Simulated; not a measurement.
# GeI4: from a guess to a relaxed structure, part 2 of 2

The task: take a trial cell of GeI4 to zero force and stress.

DFT PBE, scalar-relativistic, plane waves, PAW.

### Step 4. Changing settings: ecutwfc 500 eV

Contents of input.yaml:

```yaml
crystal:
  lattice:
    - [5.777149278, 0.0, 0.0]
    - [0.0, 5.777149278, 0.0]
    - [0.0, 0.0, 5.777149278]
  atoms:
    - { symbol: Ge, position: [0.5, 0.5, 0.5] }
    - { symbol: I, position: [0.0, 0.0, 0.0] }
    - { symbol: I, position: [0.5, 0.5, 0.0] }
    - { symbol: I, position: [0.5, 0.0, 0.5] }
    - { symbol: I, position: [0.0, 0.5, 0.5] }
basis:
  ecutwfc: "500 eV"
kpoints:
  mp_grid: { grid: [6, 6, 6] }
hamiltonian:
  xc: pbe
scf:
  occupations: { method: gaussian, width: 0.1 }
output:
  forces: true
  eigenvalues: true
  stress: true
```

Launch:

```bash
dft run input.yaml --threads 1 --pin off --max-ram 2048MiB --backend cpu --events-out ev --progress --plain --runs-dir out
```

Standard output, cut to the lines that bear on the results:

```text
Warning: RAYON_NUM_THREADS=1 ignored (pool sized by the plan → 1); use --threads N
[...]
Pseudopotentials: kind: paw
Pseudopotential: Ge, paw, valence charge 14, recommended cutoff 420 eV (normal), Ge.paw
Pseudopotential: I, paw, valence charge 17, recommended cutoff 420 eV (normal), I.paw
Functional definition: PBE
[...]
Crystal: 5 atoms, lattice volume = 192.815 Å³
Basis set: ecut = 500 eV, 4945 PW (Γ), exchange–correlation on 90×90×90 points (8 copies of the dense FFT grid, shifted against one another)
Bands: 50, of which v1, the nominal top of the filled ones, is band 41 counted from 1 (40 counted from 0)
Symmetry: 48 space group operations
Space group: Pm-3m (ITA 221), of the structure as read, at distance tolerance 5.8e-5 Å
k-points: 20 of 216
[...]
SCF iter   1: F=—  HF=-34346.030547 eV  |F-HF|=—  |Δ(HF+E_count)|=         —  Δρ=1.69e-3  dr2=1.69e-2  ethr=1.77e-3  ⟨swp⟩=8.2  Hψ=4307  notcnv=0  defer=18
[...]
SCF iter   8: F=-34346.026192 eV  HF=-34346.026192 eV  |F-HF|=1.00e-8  |Δ(HF+E_count)|=   1.30e-8  Δρ=3.46e-6  dr2=2.86e-8  ethr=1.22e-10  ⟨swp⟩=13.2  Hψ=4712  notcnv=0
[...]
SCF converged after 8 iterations
Free energy (F): -34346.026192 eV
[...]
E sigma→0 (E₀):  -34346.002065 eV
Entropy (-TS):   -0.048255 eV (-9.651 meV/atom)
Fermi energy:    4.952624 eV
[...]
--- Forces (eV/Å), atoms counted from 1 ---
  atom   1  Ge     0.00000000     0.00000000     0.00000000
  atom   2  I      0.00000000    -0.00000000    -0.00000000
  atom   3  I      0.00000000    -0.00000000     0.00000000
  atom   4  I      0.00000000    -0.00000000     0.00000000
  atom   5  I      0.00000000    -0.00000000    -0.00000000
[...]
--- Stress (GPa, compression-positive) ---
       -0.000554       0.000000       0.000000
       -0.000000      -0.000554       0.000000
        0.000000       0.000000      -0.000554
  P = ⅓ Tr σ = -0.0006 GPa (-0.006 kbar)
--- Band table (eV; the first three rows and the last of 20) ---
[...]
```

It took 9.3 s on 1 thread of Intel Xeon Platinum 8488C (Sapphire Rapids), shared host; peak memory 0.61 GiB.

```tsv
run	ending	energy change	pressure (GPa)	gap (eV)	force (eV/Å)	cycles	time
step 3	converged	0	0.0	0.00	0.00	-	48 s
variant	converged	-0.9 meV/atom	0.0	0.00	0.00	8	9.3 s
```

Changing the cutoff moves the energy by -0.9 meV/atom. More plane waves (500 against 420 eV) lower the energy, so the reference carries about that much basis error.

### Step 5. Relaxing again on a mesh for the new cell

Contents of input.yaml:

```yaml
crystal:
  lattice:
    - [5.777149278, 0.0, 0.0]
    - [0.0, 5.777149278, 0.0]
    - [0.0, 0.0, 5.777149278]
  atoms:
    - { symbol: Ge, position: [0.5, 0.5, 0.5] }
    - { symbol: I, position: [0.0, 0.0, 0.0] }
    - { symbol: I, position: [0.5, 0.5, 0.0] }
    - { symbol: I, position: [0.5, 0.0, 0.5] }
    - { symbol: I, position: [0.0, 0.5, 0.5] }
basis:
  ecutwfc: 420
kpoints:
  mp_grid: { grid: [8, 8, 8] }
hamiltonian:
  xc: pbe
scf:
  occupations: { method: gaussian, width: 0.1 }
output:
  forces: true
  stress: true
  eigenvalues: true
  write_density: true
  write_potential: true
  elf: true
  volumetric_format: npy
relax:
  adjacent_minimum: "off"
  f_tol: 0.01
  max_steps: 80
  cell: { stress_tol: 0.05 }
```

Launch:

```bash
dft run input.yaml --threads 1 --pin off --max-ram 2048MiB --backend cpu --events-out ev --progress --plain --runs-dir out
```

Standard output, cut to the lines that bear on the results:

```text
Warning: RAYON_NUM_THREADS=1 ignored (pool sized by the plan → 1); use --threads N
[...]
[... 4 set-up lines as earlier in the session ...]
[...]
Crystal: 5 atoms, lattice volume = 192.815 Å³
Basis set: ecut = 420 eV, 3791 PW (Γ), exchange–correlation on 80×80×80 points (8 copies of the dense FFT grid, shifted against one another)
Bands: 50, of which v1, the nominal top of the filled ones, is band 41 counted from 1 (40 counted from 0)
[... 2 set-up lines as earlier in the session ...]
k-points: 35 of 512
[...]
SCF iter   1: F=—  HF=-34346.019255 eV  |F-HF|=—  |Δ(HF+E_count)|=         —  Δρ=1.66e-3  dr2=1.50e-2  ethr=1.77e-3  ⟨swp⟩=8.5  Hψ=7542  notcnv=0  defer=32
[...]
  atom   2  I     -0.00000000     0.00000000     0.00000000
  atom   3  I      0.00000000     0.00000000    -0.00000000
  atom   4  I      0.00000000    -0.00000000    -0.00000000
  atom   5  I      0.00000000     0.00000000     0.00000000
[...]
--- Stress (GPa, compression-positive) ---
        0.029252       0.000000       0.000000
        0.000000       0.029252       0.000000
        0.000000       0.000000       0.029252
  P = ⅓ Tr σ = 0.0293 GPa (0.293 kbar)
--- Band table (eV; the first three rows and the last of 35) ---
[...]
--- Relaxed structure (1 steps of the walk, 1 accepted, 1 SCFs on fresh bases) ---
  F+E_penalty+E_count = -34346.01530826 eV   max|allowed force component| = 5.964e-29 eV/Å   (the final SCF, on the basis selected at the relaxed cell)
  cell:  # Å, volume = 192.8150 Å³
    - [5.777149278, 0.0, 0.0]
    - [0.0, 5.777149278, 0.0]
    - [0.0, 0.0, 5.777149278]
  atoms:
    - { symbol: Ge, position: [0.5, 0.5, 0.5] }
    - { symbol: I, position: [0.0, 0.0, 0.0] }
    - { symbol: I, position: [0.5, 0.5, 0.0] }
    - { symbol: I, position: [0.5, 0.0, 0.5] }
    - { symbol: I, position: [0.0, 0.5, 0.5] }
```

Wall time 30 s (1 thread of Intel Xeon Platinum 8488C (Sapphire Rapids), shared host); peak memory 0.63 GiB.

The steps of the relaxation:

```
step  E - E(step 1) (eV/cell)  largest force component (eV/Å)  pressure (GPa)  volume (Å³)
   1                   0.0000                          0.0000            0.03       192.81
   2                   0.0000                          0.0000            0.03       192.81
```

Step 1 is the start. Step 2 repeats the geometry before it on a plane-wave basis chosen anew for that cell, so its energy need not be comparable with the rows above.

|  | before | after | change |
| --- | --- | --- | --- |
| a (Å) | 5.777 | 5.777 | 0.0 % |
| b (Å) | 5.777 | 5.777 | 0.0 % |
| c (Å) | 5.777 | 5.777 | 0.0 % |
| volume (Å³/atom) | 38.56 | 38.56 | 0.0 % |
| shortest distance (Å) | 2.889 | 2.889 | 0.0 % |
| space group (0.01 Å) | Pm-3m | Pm-3m | same |

Forces and stress were held to the start's 48 operations: a distortion of lower symmetry was not tested.

Density in a lattice plane of the grid's cell (edges 5.78 and 5.78 Å, at 0.500 of the third edge), which holds Ge and I.

Values in e/Å³, 12 rows by 12 columns:
```
 0.01  0.01  0.03  0.14  0.55  2.38  7.20  2.38  0.55  0.14  0.03  0.01
 0.03  0.03  0.03  0.08  0.24  0.55  0.74  0.55  0.24  0.08  0.03  0.03
 0.17  0.14  0.08  0.06  0.11  0.22  0.28  0.22  0.11  0.06  0.08  0.14
 0.76  0.55  0.24  0.11  0.14  0.30  0.45  0.30  0.14  0.11  0.24  0.55
 7.32  2.38  0.55  0.22  0.30  1.34  5.06  1.34  0.30  0.22  0.55  2.38
17.98  7.20  0.74  0.28  0.45  5.06 39.94  5.06  0.45  0.28  0.74  7.20
 7.32  2.38  0.55  0.22  0.30  1.34  5.06  1.34  0.30  0.22  0.55  2.38
 0.76  0.55  0.24  0.11  0.14  0.30  0.45  0.30  0.14  0.11  0.24  0.55
 0.17  0.14  0.08  0.06  0.11  0.22  0.28  0.22  0.11  0.06  0.08  0.14
 0.03  0.03  0.03  0.08  0.24  0.55  0.74  0.55  0.24  0.08  0.03  0.03
 0.01  0.01  0.03  0.14  0.55  2.38  7.20  2.38  0.55  0.14  0.03  0.01
 0.02  0.01  0.03  0.17  0.76  7.32 17.98  7.32  0.76  0.17  0.03  0.01
```
Columns run along the first of these edges and rows up along the second, over one cell in 12 and 12 even steps from the bottom left corner. Atoms in the plane (fractional): Ge at (0.50, 0.50), I at (0.50, 0.00), I at (0.00, 0.50).

ELF in the same plane.

Ten even steps from '0' (0.00) to '9' (0.77):
```
000026999753235799962000
000013799876567899731000
110001478887778887410001
654200136778887763100245
998631012456665421013689
999963112345554321136999
888886323455555432368888
567887544543334544578876
225777655520002555677752
624678655420102455687642
225777655520002555677752
567887544543334544578876
888886323455555432368888
999963112345554321136999
998631012456665421013689
654200136778887763100245
110001478887778887410001
000013799876567899731000
000026999753235799962000
000027999743634799972000
```
Columns run along the first of these edges and rows up along the second, over one cell in 24 and 20 even steps from the bottom left corner. Atoms in the plane (fractional): Ge at (0.50, 0.50), I at (0.50, 0.00), I at (0.00, 0.50).

Both are smooth fields of the valence electrons: close to the nuclei they are not physical.

The highest ELF values outside the cores: 0.80 beside I, off the lines to its neighbours, 1.3 Å from I; 0.62 on the I–Ge line, 1.2 Å from I.

### Step 6. What came out

What follows sums up all 2 parts. Changes of volume or cell count from the first structure of part 1.

| quantity | value |
| --- | --- |
| symmetry at the end (tolerance 0.05 Å) | space group Pm-3m (No. 221) |
| conventional cell | a = 5.777 Å, b = 5.777 Å, c = 5.777 Å, α = 90.00°, β = 90.00°, γ = 90.00° |
| volume | 38.56 Å³/atom |
| energy over the elements | +0.13 eV/atom |
| gap on the mesh | none (metal) |

The space group Pm-3m (No. 221) is kept, and the volume per atom shrinks by 6.2 % from the first guess. With a positive formation energy it can't be a ground state. No finished test with a distortion of lower symmetry is shown, so the end may be a saddle point. Spin-orbit coupling is left out for I.
